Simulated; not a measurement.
# In2Sb: freezing in a mode

This session takes In2Sb and sets out to freeze in mode 14 at growing amplitude.

Computed with an electronic-structure code (DFT PBEsol, scalar-relativistic, plane waves, PAW, unless a step's input says otherwise).

2 further runs of the same task are left out: 2 set aside as unsound or not needed. Runs told in other sessions of the task aren't counted.

**1. The starting structure**

It takes space group P6_3/mmc (No. 194, hexagonal). The conventional cell has a = 5.333 Å, b = 5.333 Å, c = 6.393 Å, α = 90.00°, β = 90.00°, γ = 120.00°. Around In (site symmetry -6m2) lie 5 Sb at 3.08 to 3.20 Å and 6 In at 3.47 Å. In (site symmetry -3m) is surrounded by 8 In at 3.20 to 3.47 Å and 6 Sb at 3.47 Å. Around Sb (site symmetry -6m2) lie 11 In at 3.08 to 3.47 Å.

Structure file:

```xyz
6
Lattice="5.3333 0.0000 0.0000 -2.6667 4.6188 0.0000 0.0000 0.0000 6.3928" Properties=species:S:1:pos:R:3 pbc="T T T"
In    2.6667    1.5396    1.5982
In    0.0000    3.0792    4.7946
In    0.0000    0.0000    3.1964
In    0.0000    0.0000    0.0000
Sb    2.6667    1.5396    4.7946
Sb    0.0000    3.0792    1.5982
```

It goes back to an entry of the Materials Project, which need not be the stable form.

This cell was relaxed beforehand with the same method: volume 26.25 Å³/atom, gap on the mesh none (metal).

**2. Zero of energy**

The reference gives a free energy of -34917.8580 eV, pressure 0.01 GPa, largest force 0.000 eV/Å and gap on the mesh none (metal). It was computed beforehand with the settings of the runs below.

**3. The scan: freezing in a mode**

Mode 14 of the phonon run on this cell, counted from the lowest, is frozen in: each atom moves by x times its row below, so x is the largest displacement.

```
atom     ux      uy     uz
 In1  0.000   1.000  0.000
 In2  0.000   1.000  0.000
 In3  0.000  -0.205  0.000
 In4  0.000  -0.205  0.000
 Sb5  0.000  -0.750  0.000
 Sb6  0.000  -0.750  0.000
```

**4. Point x = -0.300 Å**

Contents of input.yaml:

```yaml
crystal:
  lattice:
    - [5.3333334348, 0.0, 0.0]
    - [-2.6666667174, 4.6188022414, 0.0]
    - [0.0, 0.0, 6.3928489808]
  atoms:
    - { symbol: In, position: [0.6341907146, 0.2683814293, 0.25] }
    - { symbol: In, position: [0.3008573813, 0.6017147626, 0.75] }
    - { symbol: In, position: [0.0066566503, 0.0133133006, 0.5] }
    - { symbol: In, position: [0.0066566503, 0.0133133006, 0.0] }
    - { symbol: Sb, position: [0.691013912, 0.3820278239, 0.75] }
    - { symbol: Sb, position: [0.3576805786, 0.7153611572, 0.25] }
basis:
  ecutwfc: 420
kpoints:
  mp_grid: { grid: [12, 12, 8] }
hamiltonian:
  xc: pbesol
scf:
  occupations: { method: gaussian, width: 0.15 }
output:
  forces: true
  stress: true
  eigenvalues: true
```

The run is started by

```
dft run input.yaml --threads 2 --pin off --max-ram 5120MiB --backend cpu --events-out ev --progress --plain --runs-dir out
```

What it wrote:

```text
Warning: RAYON_NUM_THREADS=2 ignored (pool sized by the plan → 2); use --threads N
Engine: dft, x86_64-unknown-linux-gnu
Pseudopotentials: kind: paw
Pseudopotential: In, paw, valence charge 13, recommended cutoff 420 eV (normal), In.paw
Pseudopotential: Sb, paw, valence charge 15, recommended cutoff 420 eV (normal), Sb.paw
Functional definition: PBEsol
  exchange = pbesol_x
  correlation = pbesol_c
Crystal: 6 atoms, lattice volume = 157.479 Å³
Basis set: ecut = 420 eV, 3063 PW (Γ), exchange–correlation on 72×72×90 points (8 copies of the dense FFT grid, shifted against one another)
Bands: 50, of which v1, the nominal top of the filled ones, is band 41 counted from 1 (40 counted from 0)
Symmetry: 4 space group operations
Space group: Amm2 (ITA 38), of the structure as read, at distance tolerance 5.4e-5 Å
k-points: 215 of 1152 (time reversal used)
Non-local potential: In, projectors of the file, l = 0: 2, l = 1: 2, l = 2: 2, l = 3: 2
Non-local potential: Sb, projectors of the file, l = 0: 2, l = 1: 2, l = 2: 2, l = 3: 2
PAW form: soft (Blöchl's): semilocal exchange-correlation on the pseudo side does not see the compensation charge
PAW frozen core: In, regenerated for the run's functional, and the local potential with it (the file was generated under x = pbe(κ = 0.804, μ = 0.2195149727645171), c = pbe(β = 0.06672455060314922))
PAW frozen core: Sb, regenerated for the run's functional, and the local potential with it (the file was generated under x = pbe(κ = 0.804, μ = 0.2195149727645171), c = pbe(β = 0.06672455060314922))
PAW one-centre angular grid: In, 590 points (default); XC on 64 Gauss nodes
PAW one-centre angular grid: Sb, 590 points (default); XC on 64 Gauss nodes
Initial density: superposition of atomic densities (neutral atoms: chi_scale 0, normalization atom), corrected by the library's trained network
Initial wavefunctions: pseudopotential atomic-orbital guess
Functional: x = pbesol(κ = 0.804, μ = 0.12345679012345678), c = pbesol(β = 0.046)
SCF iter   1: F=—  HF=-34916.997882 eV  |F-HF|=—  |Δ(HF+E_count)|=         —  Δρ=3.37e-3  dr2=1.45e-2  ethr=1.77e-3  ⟨swp⟩=7.3  Hψ=44874  notcnv=0
preconditioner: auto → Kerker (q_TF=auto, 2.447 Å⁻¹)  [metal: Δε(μ)=0.004 eV  Ē_g=13.774 eV  σ=0.150 eV  W_gap=0.01  n_scr=40 (ndim 8)  ℏωp=23.3 eV  f_vac=0.000  D(μ)=2.66/eV (n_scr^D=20)]
SCF iter   2: F=—  HF=-34916.991313 eV  |F-HF|=—  |Δ(HF+E_count)|=   6.57e-3  Δρ=1.52e-3  dr2=3.21e-3  ethr=1.77e-5  ⟨swp⟩=2.1  Hψ=18935  notcnv=0
SCF iter   3: F=—  HF=-34916.990219 eV  |F-HF|=—  |Δ(HF+E_count)|=   1.09e-3  Δρ=3.22e-4  dr2=2.15e-4  ethr=3.92e-6  ⟨swp⟩=2.1  Hψ=18952  notcnv=0
SCF iter   4: F=—  HF=-34916.990171 eV  |F-HF|=—  |Δ(HF+E_count)|=   4.83e-5  Δρ=1.51e-4  dr2=5.33e-5  ethr=2.62e-7  ⟨swp⟩=2.0  Hψ=19046  notcnv=0
SCF iter   5: F=—  HF=-34916.990170 eV  |F-HF|=—  |Δ(HF+E_count)|=   7.88e-7  Δρ=3.38e-5  dr2=3.13e-6  ethr=6.50e-8  ⟨swp⟩=2.1  Hψ=12955  notcnv=0
SCF iter   6: F=—  HF=-34916.990170 eV  |F-HF|=—  |Δ(HF+E_count)|=   5.84e-7  Δρ=7.64e-6  dr2=1.49e-7  ethr=3.82e-9  ⟨swp⟩=2.0  Hψ=12615  notcnv=0
SCF iter   7: F=-34916.990170 eV  HF=-34916.990170 eV  |F-HF|=5.27e-9  |Δ(HF+E_count)|=   1.53e-8  Δρ=1.97e-6  dr2=1.18e-8  ethr=1.22e-10  ⟨swp⟩=9.0  Hψ=45285  notcnv=0
SCF 1 converged in 7 iterations: F = -34916.990170 eV  dr2 = 1.18e-8
SCF converged after 7 iterations
Free energy (F): -34916.990170 eV
Harris-Foulkes:  -34916.990170 eV  (|F-HF|=5.27e-9)
Internal energy: -34916.960201 eV  (E = F + TS)
E sigma→0 (E₀):  -34916.975185 eV
Entropy (-TS):   -0.029969 eV (-4.995 meV/atom)
Fermi energy:    10.632245 eV
--- Per-component energies (eV) ---
  E_band       = -389.843085
  E_kinetic    = 1385.380177
  E_local      = -7331.554250  (includes V_loc(G=0)·N_el)
  E_nonlocal   = 2198.523244
  E_hartree    = 3068.680750
  E_xc         = -1133.783771
  E_vxc        = -598.217166  (∫ρ·V_xc dr)
  E_paw        = -25324.284265  (= ΣΔE_a)
  E_vpaw       = -2181.336028  (= ΣTr[D̂ρ^β])
  E_aug_tail   = 0.000097  (compensation charges beyond the density's cutoff)
  E_ewald      = -7781.529507
  E_core_change = 1.607324  (= ΣΔE_core)
  E_smearing   = -0.029969  (= −TS)
  E_closure    = -0.000000  (closes the sum)
  Σ components = -34916.990170   (vs F -34916.990170, Δ=0.00e0)
--- Forces (eV/Å), atoms counted from 1 ---
  atom   1  In    -0.00000000     3.14228210    -0.00000000
  atom   2  In    -0.00000000     0.99310534     0.00000000
  atom   3  In    -0.00000000    -0.33450877    -0.04603415
  atom   4  In     0.00000000    -0.33450877     0.04603415
  atom   5  Sb    -0.00000000    -0.54426451     0.00000000
  atom   6  Sb    -0.00000000    -2.92209749     0.00000000
  max |Σ_I F_I| component: 7.90e-6 eV/Å
--- Stress (GPa, compression-positive) ---
        3.006561       0.000000      -0.000000
        0.000000       6.342585       0.000000
       -0.000000       0.000000       0.092487
  P = ⅓ Tr σ = 3.1472 GPa (31.472 kbar)
--- Band table (eV; the first three rows and the last of 215) ---
  k-point 0: bands = ["-18.3261", "-18.2849", "-18.2708", "-18.2577", "-18.2563", "-18.2292", "-18.2234", "-18.2224", "-18.2035", "-18.2020", "-4.2730", "-4.1716", "-4.1525", "-4.1277", "-4.1192", "-4.0935", "-4.0642", "-4.0358", "-4.0053", "-3.9554", "-3.9512", "-3.9067", "-3.8988", "-3.8601", "-3.8372", "-3.8137", "-3.8081", "-3.7443", "-3.7265", "-3.6829", "-0.7160", "1.5245", "4.9196", "6.0804", "6.1855", "7.6740", "7.9956", "8.4110", "8.4425", "9.4261", "10.0476", "10.6227", "10.6969", "10.9059", "11.0973", "12.7079", "12.7868", "13.2746", "13.3845", "13.7725"]
  k-point 1: bands = ["-18.3261", "-18.2849", "-18.2708", "-18.2578", "-18.2563", "-18.2291", "-18.2234", "-18.2224", "-18.2035", "-18.2020", "-4.2708", "-4.1675", "-4.1405", "-4.1271", "-4.1137", "-4.0922", "-4.0628", "-4.0382", "-4.0131", "-3.9659", "-3.9514", "-3.8996", "-3.8870", "-3.8583", "-3.8360", "-3.8154", "-3.8105", "-3.7484", "-3.7313", "-3.6976", "-0.6634", "1.3646", "5.0100", "6.0868", "6.3496", "7.7027", "8.0491", "8.4425", "8.4843", "9.0015", "10.1171", "10.3234", "10.5310", "10.9086", "11.9856", "12.1490", "12.1822", "13.6080", "14.0224", "14.0696"]
  k-point 2: bands = ["-18.3261", "-18.2849", "-18.2708", "-18.2578", "-18.2563", "-18.2290", "-18.2236", "-18.2223", "-18.2035", "-18.2019", "-4.2655", "-4.1566", "-4.1277", "-4.1164", "-4.0893", "-4.0892", "-4.0607", "-4.0450", "-4.0274", "-3.9841", "-3.9505", "-3.8851", "-3.8667", "-3.8513", "-3.8357", "-3.8172", "-3.8169", "-3.7600", "-3.7527", "-3.7294", "-0.5064", "0.9819", "5.2063", "6.0332", "6.8290", "7.7776", "8.1879", "8.4445", "8.5954", "8.7038", "9.4227", "10.1369", "10.3276", "11.3840", "11.4502", "11.6875", "12.9927", "13.1971", "15.0575", "15.0756"]
  k-point 214: bands = ["-18.3262", "-18.2851", "-18.2702", "-18.2588", "-18.2562", "-18.2287", "-18.2240", "-18.2219", "-18.2036", "-18.2015", "-4.2579", "-4.1229", "-4.1192", "-4.0657", "-4.0653", "-4.0420", "-4.0384", "-4.0272", "-4.0041", "-3.9716", "-3.8933", "-3.8859", "-3.8718", "-3.8718", "-3.8603", "-3.8570", "-3.8563", "-3.8350", "-3.7826", "-3.7731", "0.8198", "1.0028", "3.4612", "4.2434", "4.6743", "5.3105", "9.0930", "9.3902", "9.7146", "9.7998", "10.8502", "11.4514", "12.0418", "12.2118", "12.7352", "13.0582", "13.9652", "14.4578", "14.8061", "15.1596"]
```

Wall time 2.1 min (2 threads of Intel Xeon at 2.50GHz (Skylake/Cascade Lake), shared host); peak memory 1.3 GiB.

**5. At x = 0.225 Å**

Contents of input.yaml:

```yaml
crystal:
  lattice:
    - [5.3333334348, 0.0, 0.0]
    - [-2.6666667174, 4.6188022414, 0.0]
    - [0.0, 0.0, 6.3928489808]
  atoms:
    - { symbol: In, position: [0.6910236307, 0.3820472614, 0.25] }
    - { symbol: In, position: [0.3576902974, 0.7153805947, 0.75] }
    - { symbol: In, position: [-0.0049924877, -0.0099849754, 0.5] }
    - { symbol: In, position: [-0.0049924877, -0.0099849754, 0.0] }
    - { symbol: Sb, position: [0.6484062327, 0.2968124654, 0.75] }
    - { symbol: Sb, position: [0.3150728994, 0.6301457987, 0.25] }
basis:
  ecutwfc: 420
kpoints:
  mp_grid: { grid: [12, 12, 8] }
hamiltonian:
  xc: pbesol
scf:
  occupations: { method: gaussian, width: 0.15 }
output:
  forces: true
  stress: true
  eigenvalues: true
```

The run is started by

```
dft run input.yaml --threads 2 --pin off --max-ram 5120MiB --backend cpu --events-out ev --progress --plain --runs-dir out
```

What it wrote:

```text
Warning: RAYON_NUM_THREADS=2 ignored (pool sized by the plan → 2); use --threads N
[... 7 set-up lines as earlier in the session ...]
Crystal: 6 atoms, lattice volume = 157.479 Å³
Basis set: ecut = 420 eV, 3063 PW (Γ), exchange–correlation on 72×72×90 points (8 copies of the dense FFT grid, shifted against one another)
Bands: 50, of which v1, the nominal top of the filled ones, is band 41 counted from 1 (40 counted from 0)
[... 2 set-up lines as earlier in the session ...]
k-points: 215 of 1152 (time reversal used)
[... 10 set-up lines as earlier in the session ...]
SCF iter   1: F=—  HF=-34917.419119 eV  |F-HF|=—  |Δ(HF+E_count)|=         —  Δρ=3.02e-3  dr2=1.22e-2  ethr=1.77e-3  ⟨swp⟩=7.3  Hψ=44359  notcnv=0
preconditioner: auto → Kerker (q_TF=auto, 2.447 Å⁻¹)  [metal: Δε(μ)=0.013 eV  Ē_g=13.737 eV  σ=0.150 eV  W_gap=0.05  n_scr=40 (ndim 8)  ℏωp=23.3 eV  f_vac=0.000  D(μ)=2.64/eV (n_scr^D=20)]
SCF iter   2: F=—  HF=-34917.409591 eV  |F-HF|=—  |Δ(HF+E_count)|=   9.53e-3  Δρ=1.59e-3  dr2=3.55e-3  ethr=1.49e-5  ⟨swp⟩=2.0  Hψ=18964  notcnv=0
SCF iter   3: F=—  HF=-34917.408303 eV  |F-HF|=—  |Δ(HF+E_count)|=   1.29e-3  Δρ=4.02e-4  dr2=1.83e-4  ethr=4.33e-6  ⟨swp⟩=2.0  Hψ=19044  notcnv=0
SCF iter   4: F=—  HF=-34917.408219 eV  |F-HF|=—  |Δ(HF+E_count)|=   8.40e-5  Δρ=1.65e-4  dr2=5.75e-5  ethr=2.24e-7  ⟨swp⟩=2.0  Hψ=19032  notcnv=0
SCF iter   5: F=—  HF=-34917.408212 eV  |F-HF|=—  |Δ(HF+E_count)|=   6.98e-6  Δρ=5.60e-5  dr2=8.16e-6  ethr=7.01e-8  ⟨swp⟩=2.0  Hψ=10826  notcnv=0
SCF iter   6: F=—  HF=-34917.408210 eV  |F-HF|=—  |Δ(HF+E_count)|=   2.15e-6  Δρ=1.14e-5  dr2=3.29e-7  ethr=9.95e-9  ⟨swp⟩=2.9  Hψ=17459  notcnv=0
SCF iter   7: F=-34917.408210 eV  HF=-34917.408210 eV  |F-HF|=8.05e-9  |Δ(HF+E_count)|=   9.59e-8  Δρ=2.40e-6  dr2=1.47e-8  ethr=1.22e-10  ⟨swp⟩=9.7  Hψ=47391  notcnv=0
SCF 1 converged in 7 iterations: F = -34917.408210 eV  dr2 = 1.47e-8
SCF converged after 7 iterations
Free energy (F): -34917.408210 eV
Harris-Foulkes:  -34917.408210 eV  (|F-HF|=8.05e-9)
Internal energy: -34917.378472 eV  (E = F + TS)
E sigma→0 (E₀):  -34917.393341 eV
Entropy (-TS):   -0.029737 eV (-4.956 meV/atom)
Fermi energy:    10.623727 eV
--- Per-component energies (eV) ---
  E_band       = -387.297740
  E_kinetic    = 1383.903591
  E_local      = -7275.375740  (includes V_loc(G=0)·N_el)
  E_nonlocal   = 2198.350284
  E_hartree    = 3042.299743
  E_xc         = -1133.197514
  E_vxc        = -597.455963  (∫ρ·V_xc dr)
  E_paw        = -25324.270306  (= ΣΔE_a)
  E_vpaw       = -2181.324779  (= ΣTr[D̂ρ^β])
  E_aug_tail   = 0.000097  (compensation charges beyond the density's cutoff)
  E_ewald      = -7810.695952
  E_core_change = 1.607324  (= ΣΔE_core)
  E_smearing   = -0.029737  (= −TS)
  E_closure    = 0.000000  (closes the sum)
  Σ components = -34917.408210   (vs F -34917.408210, Δ=0.00e0)
--- Forces (eV/Å), atoms counted from 1 ---
  atom   1  In     0.00000000    -0.79991219    -0.00000000
  atom   2  In     0.00000000    -1.87547306     0.00000000
  atom   3  In     0.00000000     0.24180239     0.01905644
  atom   4  In    -0.00000000     0.24180239    -0.01905644
  atom   5  Sb     0.00000000     1.69118342    -0.00000000
  atom   6  Sb     0.00000000     0.50058831    -0.00000000
  max |Σ_I F_I| component: 8.75e-6 eV/Å
--- Stress (GPa, compression-positive) ---
        1.806486       0.000000      -0.000000
        0.000000       3.346530       0.000000
       -0.000000       0.000000      -0.096907
  P = ⅓ Tr σ = 1.6854 GPa (16.854 kbar)
--- Band table (eV; the first three rows and the last of 215) ---
  k-point 0: bands = ["-18.2771", "-18.2549", "-18.2532", "-18.2468", "-18.2263", "-18.2161", "-18.2059", "-18.2048", "-18.1973", "-18.1961", "-4.1487", "-4.1286", "-4.1132", "-4.0576", "-4.0500", "-4.0428", "-4.0061", "-3.9768", "-3.9283", "-3.9084", "-3.9068", "-3.8926", "-3.8866", "-3.8286", "-3.8170", "-3.7981", "-3.7955", "-3.7252", "-3.7168", "-3.6752", "-0.6654", "1.6082", "4.9364", "6.1198", "6.1932", "7.7974", "7.9828", "8.5156", "8.5319", "9.3702", "9.9742", "10.5023", "10.5547", "10.8964", "11.1064", "12.7678", "12.8114", "13.2265", "13.2896", "14.0890"]
  k-point 1: bands = ["-18.2771", "-18.2550", "-18.2532", "-18.2468", "-18.2262", "-18.2161", "-18.2060", "-18.2048", "-18.1973", "-18.1961", "-4.1439", "-4.1139", "-4.1078", "-4.0556", "-4.0487", "-4.0410", "-4.0059", "-3.9805", "-3.9431", "-3.9253", "-3.9095", "-3.8798", "-3.8690", "-3.8260", "-3.8148", "-3.8002", "-3.7978", "-3.7287", "-3.7205", "-3.6906", "-0.6126", "1.4434", "5.0169", "6.1080", "6.4008", "7.8318", "8.0355", "8.5466", "8.5749", "8.9278", "10.1170", "10.2749", "10.4092", "10.7726", "12.0099", "12.1323", "12.1565", "13.8200", "14.0114", "14.0364"]
  k-point 2: bands = ["-18.2771", "-18.2550", "-18.2532", "-18.2469", "-18.2262", "-18.2160", "-18.2060", "-18.2047", "-18.1973", "-18.1960", "-4.1313", "-4.0929", "-4.0744", "-4.0513", "-4.0451", "-4.0361", "-4.0040", "-3.9913", "-3.9655", "-3.9490", "-3.9130", "-3.8617", "-3.8494", "-3.8169", "-3.8126", "-3.8034", "-3.8020", "-3.7399", "-3.7386", "-3.7242", "-0.4548", "1.0511", "5.1952", "6.0386", "6.9595", "7.9239", "8.1833", "8.4312", "8.6872", "8.7269", "9.4259", "10.0897", "10.2049", "11.3709", "11.4069", "11.5734", "12.9987", "13.2053", "15.0597", "15.0674"]
  k-point 214: bands = ["-18.2772", "-18.2551", "-18.2529", "-18.2476", "-18.2262", "-18.2159", "-18.2063", "-18.2043", "-18.1974", "-18.1955", "-4.1131", "-4.0647", "-4.0465", "-4.0056", "-4.0008", "-3.9881", "-3.9768", "-3.9633", "-3.9526", "-3.9360", "-3.8749", "-3.8687", "-3.8602", "-3.8514", "-3.8499", "-3.8437", "-3.8381", "-3.8148", "-3.7696", "-3.7668", "0.9304", "1.0439", "3.5884", "4.2329", "4.6765", "5.2350", "9.1993", "9.4738", "9.7318", "9.7659", "10.8499", "11.3171", "12.0244", "12.1678", "12.7710", "13.0386", "14.0003", "14.4162", "14.9145", "15.2092"]
```

Wall time 2.1 min (2 threads of Intel Xeon at 2.50GHz (Skylake/Cascade Lake), shared host); peak memory 1.3 GiB.

(Continued in part 2 of 2.)
